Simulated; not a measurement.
# CH7B2Ga: one molecule under many settings

Aim: run CH7B2Ga under a spread of inputs, and see what each costs and gives.

Program: an electronic-structure code, Gaussian basis. Level of theory: the settings change from run to run. These are calculated values, not measurements.

### 1 The relaxed structure

The geometry comes from an earlier relaxation with PBE0-D4 in a triple-zeta def2 set; it is a stationary point, not always the lowest conformer.

SMILES `CB[BH][GaH2]`, 11 atoms, charge 0, spin multiplicity 1.

Atoms are counted from 1 here; the program's logs count them from 0.

Bond lengths: C1–B2 1.567 Å, C1–H5 1.091 Å, C1–H6 1.097 Å, C1–H7 1.097 Å, B2–B3 1.617 Å, B2–H8 1.211 Å, B3–Ga4 2.073 Å, B3–H9 1.202 Å, Ga4–H10 1.576 Å, Ga4–H11 1.574 Å. Angles: B2–C1–H5 116.0°, B2–C1–H6 109.5°, B2–C1–H7 108.9°, H5–C1–H6 108.5°, H5–C1–H7 108.6°, H6–C1–H7 104.8°, C1–B2–B3 128.9°, C1–B2–H8 116.6°, B3–B2–H8 114.5°, B2–B3–Ga4 120.4°, B2–B3–H9 124.5°, Ga4–B3–H9 115.1°, B3–Ga4–H10 120.6°, B3–Ga4–H11 122.5°, H10–Ga4–H11 116.8°.

### 2 SPW92/aug-pcseg-2

Set apart from the defaults: a grid of angular degree 11, finite nuclei.

in.yaml

```yaml
crystal:
  periodic: [false, false, false]
  atoms:
    - {symbol: C, position_ang: [-1.449632, 1.210376, 0.291075]}
    - {symbol: B, position_ang: [-0.814370, -0.209551, 0.477997]}
    - {symbol: B, position_ang: [0.741743, -0.608418, 0.663490]}
    - {symbol: Ga, position_ang: [1.938338, -0.959080, -0.992123]}
    - {symbol: H, position_ang: [-0.760286, 2.053692, 0.344455]}
    - {symbol: H, position_ang: [-1.976929, 1.251064, -0.670144]}
    - {symbol: H, position_ang: [-2.232601, 1.350774, 1.046106]}
    - {symbol: H, position_ang: [-1.569494, -1.153771, 0.412755]}
    - {symbol: H, position_ang: [1.282529, -0.764642, 1.725315]}
    - {symbol: H, position_ang: [2.781808, 0.206910, -1.634912]}
    - {symbol: H, position_ang: [2.058874, -2.377375, -1.664015]}
basis:
  gaussian: {orbitals: aug-pcseg-2, final_grid: {core_spheres: 5, valence_spheres: 4, degree: 11}, nuclear_model: gaussian}
hamiltonian: {xc: {name: SPW92}}
output: {forces: true}
```

The run is started by

```
$ dft run in.yaml --threads 4 --pin off --events-out ev --progress --plain --max-ram 10444MiB
```

Standard output:

```text
Functional definition: SPW92
  name "SPW92"
  cite "Dirac, Proc. Camb. Phil. Soc. 26, 376 (1930) doi:10.1017/S0305004100016108"
  cite "Slater, Phys. Rev. 81, 385 (1951) doi:10.1103/PhysRev.81.385"
  cite "Perdew & Wang, Phys. Rev. B 45, 13244 (1992) doi:10.1103/PhysRevB.45.13244"
  exchange = slater_x
  correlation = pw_c
1471 factors; their error is unknown
mean field evaluation 1: about -54757.3456 eV, gradient 7.9e1 eV
mean field evaluation 2: about -54685.1121 eV, gradient 1.4e2 eV
mean field evaluation 4: about -54772.2990 eV, gradient 1.0e1 eV
mean field evaluation 8: about -54772.6333 eV, gradient 1.6e-1 eV
mean field evaluation 16: about -54772.5789 eV, gradient 2.8e-3 eV
mean field -54772.57885874 eV, -2012.8551468714 hartree, gradient 6.3e-5 eV, S^2 0.000000; 0 other end points of the search recorded, 0 dependent functions left out
the calculation of the forces begins
reference -54772.57895545 eV, -2012.8551504254 hartree; 27, 27 occupied and 331, 331 virtual orbitals, 1471 factors
Total energy: -54772.57895545 eV, -2012.8551504254 hartree
Atom 0 at    -1.449632     1.210376     0.291075 Å, force     0.338435    -0.506497    -0.054504 eV/Å
Atom 1 at    -0.814370    -0.209551     0.477997 Å, force     0.529715     0.333070     0.026583 eV/Å
Atom 2 at     0.741743    -0.608418     0.663490 Å, force    -0.317600     0.054911    -0.592687 eV/Å
Atom 3 at     1.938338    -0.959080    -0.992123 Å, force    -0.210489     0.022196     0.293320 eV/Å
Atom 4 at    -0.760286     2.053692     0.344455 Å, force     0.156178     0.292646     0.047961 eV/Å
Atom 5 at    -1.976929     1.251064    -0.670144 Å, force    -0.172654    -0.044508    -0.184259 eV/Å
Atom 6 at    -2.232601     1.350774     1.046106 Å, force    -0.232906     0.015263     0.201259 eV/Å
Atom 7 at    -1.569494    -1.153771     0.412755 Å, force    -0.119271    -0.148546    -0.017856 eV/Å
Atom 8 at     1.282529    -0.764642     1.725315 Å, force     0.120652    -0.062879     0.165183 eV/Å
Atom 9 at     2.781808     0.206910    -1.634912 Å, force    -0.075910    -0.096890     0.061101 eV/Å
Atom 10 at     2.058874    -2.377375    -1.664015 Å, force    -0.016149     0.141235     0.053899 eV/Å
Dipole moment:    -0.079387     0.113867     0.052251 e Å
```

It took 2.7 s on 4 threads of Arm Neoverse V1, shared host; peak memory 0.58 GiB.

Largest force 0.675 eV/Å, dipole 0.71 D.

### 3 wB97X-V/6-31G

in.yaml, as its differences from that of step 2:

```diff
@@ -15,4 +15,3 @@
 basis:
-  gaussian: {orbitals: aug-pcseg-2, final_grid: {core_spheres: 5, valence_spheres: 4, degree: 11}, nuclear_model: gaussian}
-hamiltonian: {xc: {name: SPW92}}
-output: {forces: true}
+  gaussian: {orbitals: 6-31G}
+hamiltonian: {xc: {name: wB97X-V}}
```

Launched as before.

Standard output:

```text
Functional definition: wB97X-V
  name "wB97X-V"
  cite "Mardirossian & Head-Gordon, Phys. Chem. Chem. Phys. 16, 9904 (2014) doi:10.1039/C3CP54374A"
  cite "Becke, J. Chem. Phys. 107, 8554 (1997) doi:10.1063/1.475007"
  cite "Vydrov & Van Voorhis, J. Chem. Phys. 133, 244103 (2010) doi:10.1063/1.3521275"
  parameter omega = 0.3/bohr
  parameter cx = 0.167
  parameter cx1 = 0.603
  parameter cx2 = 1.194
  parameter css0 = 0.556
  parameter css1 = -0.257
  parameter cos0 = 1.219
  parameter cos1 = -1.850
  parameter b = 6.0
  parameter c = 0.01
  exchange = spin_sum(e_x_unif_sr(omega)*poly(b97_u_x, 1 - cx, cx1, cx2)) + cx*exact_x_sr(omega) + exact_x_lr(omega)
  correlation = spin_sum(e_c_pw_same_spin*poly(b97_u_same, css0, css1))
      + integral(e_c_pw_opposite_spin*poly(b97_u_opposite, cos0, cos1)) + vv10(b, c)
853 factors; integrals over basis functions are off by at most 5.9e-4 eV
273 factors; integrals over basis functions are off by at most 4.2e-6 eV
mean field evaluation 1: about -54862.7915 eV, gradient 2.7e1 eV
mean field evaluation 2: about -54863.9598 eV, gradient 1.9e1 eV
mean field evaluation 4: about -54864.6232 eV, gradient 1.3e0 eV
mean field evaluation 8: about -54864.6804 eV, gradient 2.2e-2 eV
mean field evaluation 16: about -54864.6804 eV, gradient 3.0e-5 eV
mean field -54864.68039375 eV, -2016.2398158543 hartree, gradient 3.0e-5 eV, S^2 0.000000; 0 other end points of the search recorded, 0 dependent functions left out
reference -54864.68039131 eV, -2016.2398157644 hartree; 27, 27 occupied and 43, 43 virtual orbitals, 853 factors
Total energy: -54864.68039131 eV, -2016.2398157644 hartree
```

Run time: 3.8 s. Hardware: 4 threads of Arm Neoverse V1, shared host.

### 4 HSE06/cc-pVTZ

This run has atoms shaken by 0.03 Å, density fitting with def2-universal-jkfit.

in.yaml

```yaml
crystal:
  periodic: [false, false, false]
  atoms:
    - {symbol: C, position_ang: [-1.406002, 1.194771, 0.285834]}
    - {symbol: B, position_ang: [-0.866270, -0.164833, 0.497988]}
    - {symbol: B, position_ang: [0.791282, -0.597713, 0.675811]}
    - {symbol: Ga, position_ang: [1.945682, -0.911813, -1.025359]}
    - {symbol: H, position_ang: [-0.800460, 2.095132, 0.390889]}
    - {symbol: H, position_ang: [-1.958917, 1.279945, -0.675505]}
    - {symbol: H, position_ang: [-2.193595, 1.324266, 0.978527]}
    - {symbol: H, position_ang: [-1.573835, -1.166081, 0.387470]}
    - {symbol: H, position_ang: [1.314694, -0.785356, 1.736242]}
    - {symbol: H, position_ang: [2.696052, 0.159750, -1.687470]}
    - {symbol: H, position_ang: [2.007407, -2.382116, -1.627152]}
basis:
  gaussian: {orbitals: cc-pVTZ, fitting: {mean_field: def2-universal-jkfit}}
hamiltonian: {xc: {name: HSE06}}
```

The command is unchanged.

Standard output:

```text
Functional definition: HSE06
  name "HSE06"
  cite "Heyd, Scuseria & Ernzerhof, J. Chem. Phys. 118, 8207 (2003) doi:10.1063/1.1564060"
  cite "Krukau, Vydrov, Izmaylov & Scuseria, J. Chem. Phys. 125, 224106 (2006) doi:10.1063/1.2404663"
  cite "Heyd & Scuseria, J. Chem. Phys. 120, 7274 (2004) doi:10.1063/1.1668634"
  cite "Ernzerhof & Perdew, J. Chem. Phys. 109, 3313 (1998) doi:10.1063/1.476928"
  cite "Perdew, Burke & Ernzerhof, Phys. Rev. Lett. 77, 3865 (1996) doi:10.1103/PhysRevLett.77.3865"
  parent pbe
  parameter a = 0.25
  parameter omega = 0.11/bohr
  # The whole range is PBE's own exchange, as in plane waves. The composition of these papers is wPBEh.
  exchange = pbe_x - a*pbe_x_sr(omega) + a*exact_x_sr(omega)
  correlation = pbe_c
617 factors; integrals over basis functions are off by at most 1.2e0 eV
617 factors; integrals over basis functions are off by at most 1.8e-7 eV
mean field evaluation 1: about -54863.4166 eV, gradient 5.6e1 eV
mean field evaluation 2: about -54856.4078 eV, gradient 7.0e1 eV
mean field evaluation 4: about -54870.7405 eV, gradient 4.2e0 eV
mean field evaluation 8: about -54870.7905 eV, gradient 5.8e-2 eV
mean field -54870.79049634 eV, -2016.4643579829 hartree, gradient 4.4e-5 eV, S^2 0.000000; 0 other end points of the search recorded, 0 dependent functions left out
reference -54870.79054842 eV, -2016.4643598967 hartree; 27, 27 occupied and 204, 204 virtual orbitals, 617 factors
Total energy: -54870.79054842 eV, -2016.4643598967 hartree
```

Run time: 2.7 s. Hardware: 4 threads of Arm Neoverse V1, shared host; peak memory 0.6 GiB.

### 5 LC-wPBE/def2-TZVP

This run has charge +1, multiplicity 2, density fitting with def2-universal-jkfit, finite nuclei.

in.yaml

```yaml
crystal:
  periodic: [false, false, false]
  atoms:
    - {symbol: C, position_ang: [-1.449632, 1.210376, 0.291075]}
    - {symbol: B, position_ang: [-0.814370, -0.209551, 0.477997]}
    - {symbol: B, position_ang: [0.741743, -0.608418, 0.663490]}
    - {symbol: Ga, position_ang: [1.938338, -0.959080, -0.992123]}
    - {symbol: H, position_ang: [-0.760286, 2.053692, 0.344455]}
    - {symbol: H, position_ang: [-1.976929, 1.251064, -0.670144]}
    - {symbol: H, position_ang: [-2.232601, 1.350774, 1.046106]}
    - {symbol: H, position_ang: [-1.569494, -1.153771, 0.412755]}
    - {symbol: H, position_ang: [1.282529, -0.764642, 1.725315]}
    - {symbol: H, position_ang: [2.781808, 0.206910, -1.634912]}
    - {symbol: H, position_ang: [2.058874, -2.377375, -1.664015]}
basis:
  gaussian: {orbitals: def2-TZVP, fitting: {mean_field: def2-universal-jkfit}, nuclear_model: gaussian}
total_charge: 1
magnetization: {spin_polarized: true, initial_magnetization: 1}
hamiltonian: {xc: {name: LC-wPBE}}
output: {forces: true}
```

The command is unchanged.

Standard output:

```text
Functional definition: LC-wPBE
  name "LC-wPBE"
  cite "Vydrov & Scuseria, J. Chem. Phys. 125, 234109 (2006) doi:10.1063/1.2409292"
  cite "Heyd & Scuseria, J. Chem. Phys. 120, 7274 (2004) doi:10.1063/1.1668634"
  cite "Ernzerhof & Perdew, J. Chem. Phys. 109, 3313 (1998) doi:10.1063/1.476928"
  cite "Perdew, Burke & Ernzerhof, Phys. Rev. Lett. 77, 3865 (1996) doi:10.1103/PhysRevLett.77.3865"
  parent pbe
  parameter omega = 0.4/bohr
  exchange = pbe_x_sr(omega) + exact_x_lr(omega)
  correlation = pbe_c
617 factors; integrals over basis functions are off by at most 6.6e-1 eV
617 factors; integrals over basis functions are off by at most 4.8e-5 eV
mean field evaluation 1: about -54852.2738 eV, gradient 4.3e1 eV
mean field evaluation 2: about -54849.7418 eV, gradient 4.8e1 eV
mean field evaluation 4: about -54862.0353 eV, gradient 3.3e0 eV
mean field evaluation 8: about -54862.5104 eV, gradient 5.3e-1 eV
mean field evaluation 16: about -54862.5435 eV, gradient 6.8e-3 eV
mean field -54862.54347292 eV, -2016.1612854623 hartree, gradient 5.1e-5 eV, S^2 0.765415; 2 other end points of the search recorded, 0 dependent functions left out
the calculation of the forces begins
reference -54862.54347293 eV, -2016.1612854626 hartree; 27, 26 occupied and 156, 157 virtual orbitals, 617 factors
Total energy: -54862.54347293 eV, -2016.1612854626 hartree
Atom 0 at    -1.449632     1.210376     0.291075 Å, force     0.627841    -0.143491     0.525042 eV/Å
Atom 1 at    -0.814370    -0.209551     0.477997 Å, force    -2.043564     0.832909    -1.619332 eV/Å
Atom 2 at     0.741743    -0.608418     0.663490 Å, force     0.210157    -0.105100     2.118285 eV/Å
Atom 3 at     1.938338    -0.959080    -0.992123 Å, force     1.341305    -0.323536    -2.314101 eV/Å
Atom 4 at    -0.760286     2.053692     0.344455 Å, force    -0.088622    -0.007584    -0.035654 eV/Å
Atom 5 at    -1.976929     1.251064    -0.670144 Å, force     0.090220    -0.215915    -0.019851 eV/Å
Atom 6 at    -2.232601     1.350774     1.046106 Å, force     0.068727    -0.080004    -0.039210 eV/Å
Atom 7 at    -1.569494    -1.153771     0.412755 Å, force     0.504067    -0.111637     0.355476 eV/Å
Atom 8 at     1.282529    -0.764642     1.725315 Å, force     0.240651    -0.078866    -0.401096 eV/Å
Atom 9 at     2.781808     0.206910    -1.634912 Å, force    -0.477934     0.092850     0.715165 eV/Å
Atom 10 at     2.058874    -2.377375    -1.664015 Å, force    -0.472849     0.140374     0.715277 eV/Å
Dipole moment:    -0.207761     0.031107     0.349067 e Å
```

Wall time 5.5 s (4 threads of Arm Neoverse V1, shared host); peak memory 0.48 GiB.

Largest force 2.737 eV/Å, ⟨S²⟩ 0.765.

### 6 B3LYP5/aug-pcseg-2

Set apart from the defaults: coordinates scaled by 0.92, finite nuclei.

in.yaml

```yaml
crystal:
  periodic: [false, false, false]
  atoms:
    - {symbol: C, position_ang: [-1.333662, 1.113546, 0.267789]}
    - {symbol: B, position_ang: [-0.749220, -0.192787, 0.439757]}
    - {symbol: B, position_ang: [0.682403, -0.559745, 0.610411]}
    - {symbol: Ga, position_ang: [1.783271, -0.882353, -0.912753]}
    - {symbol: H, position_ang: [-0.699463, 1.889397, 0.316899]}
    - {symbol: H, position_ang: [-1.818775, 1.150979, -0.616532]}
    - {symbol: H, position_ang: [-2.053993, 1.242712, 0.962417]}
    - {symbol: H, position_ang: [-1.443934, -1.061470, 0.379735]}
    - {symbol: H, position_ang: [1.179927, -0.703471, 1.587290]}
    - {symbol: H, position_ang: [2.559263, 0.190357, -1.504119]}
    - {symbol: H, position_ang: [1.894164, -2.187185, -1.530894]}
basis:
  gaussian: {orbitals: aug-pcseg-2, nuclear_model: gaussian}
hamiltonian: {xc: {name: B3LYP5}}
output: {forces: true}
```

Same command.

Standard output:

```text
Functional definition: B3LYP5
  name "B3LYP5"
  cite "Stephens, Devlin, Chabalowski & Frisch, J. Phys. Chem. 98, 11623 (1994) doi:10.1021/j100096a001"
  cite "Becke, Phys. Rev. A 38, 3098 (1988) doi:10.1103/PhysRevA.38.3098"
  cite "Lee, Yang & Parr, Phys. Rev. B 37, 785 (1988) doi:10.1103/PhysRevB.37.785"
  cite "Vosko, Wilk & Nusair, Can. J. Phys. 58, 1200 (1980) doi:10.1139/p80-159"
  parameter a0 = 0.2
  parameter ax = 0.72
  parameter ac = 0.81
  exchange = (1 - a0 - ax)*slater_x + ax*b88_x + a0*exact_x
  correlation = (1 - ac)*vwn5_c + ac*lyp_c
1492 factors; their error is unknown
mean field evaluation 1: about -54863.1064 eV, gradient 7.4e1 eV
mean field evaluation 2: about -54822.4835 eV, gradient 1.2e2 eV
mean field evaluation 4: about -54876.3258 eV, gradient 9.0e0 eV
mean field evaluation 8: about -54876.5244 eV, gradient 2.6e-1 eV
mean field evaluation 16: about -54876.6410 eV, gradient 4.9e-4 eV
mean field -54876.64096856 eV, -2016.6793588714 hartree, gradient 5.0e-5 eV, S^2 0.000000; 0 other end points of the search recorded, 0 dependent functions left out
the calculation of the forces begins
reference -54876.64130597 eV, -2016.6793712709 hartree; 27, 27 occupied and 331, 331 virtual orbitals, 1492 factors
Total energy: -54876.64130597 eV, -2016.6793712709 hartree
Atom 0 at    -1.333662     1.113546     0.267789 Å, force     0.225958     0.455278     0.002390 eV/Å
Atom 1 at    -0.749220    -0.192787     0.439757 Å, force     0.056346    -0.962033     0.247256 eV/Å
Atom 2 at     0.682403    -0.559745     0.610411 Å, force     0.734493    -0.247456     0.070370 eV/Å
Atom 3 at     1.783271    -0.882353    -0.912753 Å, force     0.110352    -0.070252    -0.087919 eV/Å
Atom 4 at    -0.699463     1.889397     0.316899 Å, force     2.283789     2.933767     0.168251 eV/Å
Atom 5 at    -1.818775     1.150979    -0.616532 Å, force    -1.794048     0.194875    -3.152843 eV/Å
Atom 6 at    -2.053993     1.242712     0.962417 Å, force    -2.629635     0.511626     2.455028 eV/Å
Atom 7 at    -1.443934    -1.061470     0.379735 Å, force    -1.603985    -2.099538    -0.116260 eV/Å
Atom 8 at     1.179927    -0.703471     1.587290 Å, force     1.215858    -0.340684     2.333839 eV/Å
Atom 9 at     2.559263     0.190357    -1.504119 Å, force     1.208103     1.638526    -0.933597 eV/Å
Atom 10 at     1.894164    -2.187185    -1.530894 Å, force     0.192769    -2.014108    -0.986515 eV/Å
Dipole moment:    -0.077808     0.106474     0.068964 e Å
```

Wall time 11 s (4 threads of Arm Neoverse V1, shared host); peak memory 1.4 GiB.

Largest force 3.722 eV/Å, dipole 0.71 D.

### 7 HSE06/pcseg-2

Set apart from the defaults: atoms shaken by 0.08 Å, D3(BJ) with three-body dispersion, the search for lower states set to full.

in.yaml

```yaml
crystal:
  periodic: [false, false, false]
  atoms:
    - {symbol: C, position_ang: [-1.504810, 0.997777, 0.334465]}
    - {symbol: B, position_ang: [-0.880452, -0.277446, 0.558984]}
    - {symbol: B, position_ang: [0.781766, -0.662292, 0.666796]}
    - {symbol: Ga, position_ang: [1.840625, -0.979054, -1.153427]}
    - {symbol: H, position_ang: [-0.811324, 2.139258, 0.320493]}
    - {symbol: H, position_ang: [-1.898778, 1.360050, -0.638189]}
    - {symbol: H, position_ang: [-2.266273, 1.397267, 1.109984]}
    - {symbol: H, position_ang: [-1.608957, -1.133287, 0.377713]}
    - {symbol: H, position_ang: [1.209655, -0.775927, 1.723906]}
    - {symbol: H, position_ang: [2.777346, 0.078945, -1.554727]}
    - {symbol: H, position_ang: [1.953422, -2.437313, -1.672593]}
basis:
  gaussian: {orbitals: pcseg-2}
hamiltonian: {xc: {name: HSE06}, dispersion: d3bjatm}
scf: {lower_state_search: full}
output: {forces: true}
```

The command is unchanged.

Standard output:

```text
Functional definition: HSE06
  name "HSE06"
  cite "Heyd, Scuseria & Ernzerhof, J. Chem. Phys. 118, 8207 (2003) doi:10.1063/1.1564060"
  cite "Krukau, Vydrov, Izmaylov & Scuseria, J. Chem. Phys. 125, 224106 (2006) doi:10.1063/1.2404663"
  cite "Heyd & Scuseria, J. Chem. Phys. 120, 7274 (2004) doi:10.1063/1.1668634"
  cite "Ernzerhof & Perdew, J. Chem. Phys. 109, 3313 (1998) doi:10.1063/1.476928"
  cite "Perdew, Burke & Ernzerhof, Phys. Rev. Lett. 77, 3865 (1996) doi:10.1103/PhysRevLett.77.3865"
  parent pbe
  parameter a = 0.25
  parameter omega = 0.11/bohr
  # The whole range is PBE's own exchange, as in plane waves. The composition of these papers is wPBEh.
  exchange = pbe_x - a*pbe_x_sr(omega) + a*exact_x_sr(omega)
  correlation = pbe_c
1284 factors; their error is unknown
98 factors; integrals over basis functions are off by at most 5.3e-7 eV
mean field evaluation 1: about -54859.9781 eV, gradient 6.0e1 eV
mean field evaluation 2: about -54837.2087 eV, gradient 9.6e1 eV
mean field evaluation 4: about -54869.1003 eV, gradient 7.1e0 eV
mean field evaluation 8: about -54869.2470 eV, gradient 3.5e-1 eV
mean field evaluation 16: about -54869.4915 eV, gradient 9.2e-3 eV
mean field -54869.49151840 eV, -2016.4166214240 hartree, gradient 1.5e-5 eV, S^2 0.000000; 0 other end points of the search recorded, 0 dependent functions left out
the calculation of the forces begins
reference -54869.49158599 eV, -2016.4166239078 hartree; 27, 27 occupied and 204, 204 virtual orbitals, 1284 factors
Total energy: -54869.62429995 eV, -2016.4215010560 hartree
Atom 0 at    -1.504810     0.997777     0.334465 Å, force    -0.617651     9.411291     0.149421 eV/Å
Atom 1 at    -0.880452    -0.277446     0.558984 Å, force     3.574245    -2.078207    -0.231464 eV/Å
Atom 2 at     0.781766    -0.662292     0.666796 Å, force    -2.282355     0.460862    -1.581884 eV/Å
Atom 3 at     1.840625    -0.979054    -1.153427 Å, force    -0.680002    -1.095011     1.883826 eV/Å
Atom 4 at    -0.811324     2.139258     0.320493 Å, force    -0.921277    -3.249583     0.617476 eV/Å
Atom 5 at    -1.898778     1.360050    -0.638189 Å, force    -0.504823    -1.384661     0.217885 eV/Å
Atom 6 at    -2.266273     1.397267     1.109984 Å, force     0.750291    -1.229675    -1.146332 eV/Å
Atom 7 at    -1.608957    -1.133287     0.377713 Å, force    -1.014282    -1.726580     0.145050 eV/Å
Atom 8 at     1.209655    -0.775927     1.723906 Å, force     0.941651    -0.253509     1.151534 eV/Å
Atom 9 at     2.777346     0.078945    -1.554727 Å, force     0.907178     1.275269    -0.847653 eV/Å
Atom 10 at     1.953422    -2.437313    -1.672593 Å, force    -0.152976    -0.130196    -0.357860 eV/Å
Dipole moment:    -0.116608     0.128813    -0.060833 e Å
```

It took 4.6 s on 4 threads of Arm Neoverse V1, shared host; peak memory 0.62 GiB.

Largest force 9.433 eV/Å, dipole 0.88 D.

### 8 r2SCAN50/def2-TZVP

This run has atoms shaken by 0.03 Å, the search for lower states set to full.

in.yaml

```yaml
crystal:
  periodic: [false, false, false]
  atoms:
    - {symbol: C, position_ang: [-1.460403, 1.229398, 0.247823]}
    - {symbol: B, position_ang: [-0.780633, -0.148272, 0.446309]}
    - {symbol: B, position_ang: [0.753808, -0.599466, 0.641455]}
    - {symbol: Ga, position_ang: [1.923682, -0.983770, -0.931281]}
    - {symbol: H, position_ang: [-0.812157, 2.041084, 0.370224]}
    - {symbol: H, position_ang: [-1.978903, 1.312938, -0.691174]}
    - {symbol: H, position_ang: [-2.286736, 1.317465, 1.059786]}
    - {symbol: H, position_ang: [-1.576629, -1.124572, 0.348087]}
    - {symbol: H, position_ang: [1.343845, -0.767922, 1.719630]}
    - {symbol: H, position_ang: [2.770677, 0.223027, -1.552722]}
    - {symbol: H, position_ang: [2.039835, -2.391528, -1.676033]}
basis:
  gaussian: {orbitals: def2-TZVP}
hamiltonian: {xc: {name: r2SCAN50}}
scf: {lower_state_search: full}
```

Same command.

Standard output:

```text
Functional definition: r2SCAN50
  name "r2SCAN50"
  cite "Bursch, Neugebauer, Ehlert & Grimme, J. Chem. Phys. 156, 134105 (2022) doi:10.1063/5.0086040"
  cite "Furness, Kaplan, Ning, Perdew & Sun, J. Phys. Chem. Lett. 11, 8208 (2020) doi:10.1021/acs.jpclett.0c02405"
  cite "Furness, Kaplan, Ning, Perdew & Sun, J. Phys. Chem. Lett. 11, 9248 (2020) doi:10.1021/acs.jpclett.0c03077"
  parent r2scan
  parameter a = 0.5
  parameter k0 = 0.174
  parameter k1 = 0.065
  parameter a1 = 4.9479
  exchange = (1 - a)*r2scan_x(k0 = k0, k1 = k1, a1 = a1) + a*exact_x
  correlation = r2scan_c
1400 factors; their error is unknown
mean field evaluation 1: about -54872.2486 eV, gradient 4.2e1 eV
mean field evaluation 2: about -54873.8231 eV, gradient 3.4e1 eV
mean field evaluation 4: about -54876.5777 eV, gradient 2.0e0 eV
mean field evaluation 8: about -54876.5832 eV, gradient 8.0e-2 eV
mean field evaluation 16: about -54876.9685 eV, gradient 8.7e-5 eV
mean field -54876.96851659 eV, -2016.6913960393 hartree, gradient 8.8e-5 eV, S^2 0.000000; 0 other end points of the search recorded, 0 dependent functions left out
reference -54876.96852600 eV, -2016.6913963852 hartree; 27, 27 occupied and 156, 156 virtual orbitals, 1400 factors
Total energy: -54876.96852600 eV, -2016.6913963852 hartree
```

Wall time 4.1 s (4 threads of Arm Neoverse V1, shared host); peak memory 0.36 GiB.

(Continued in part 2 of 2.)
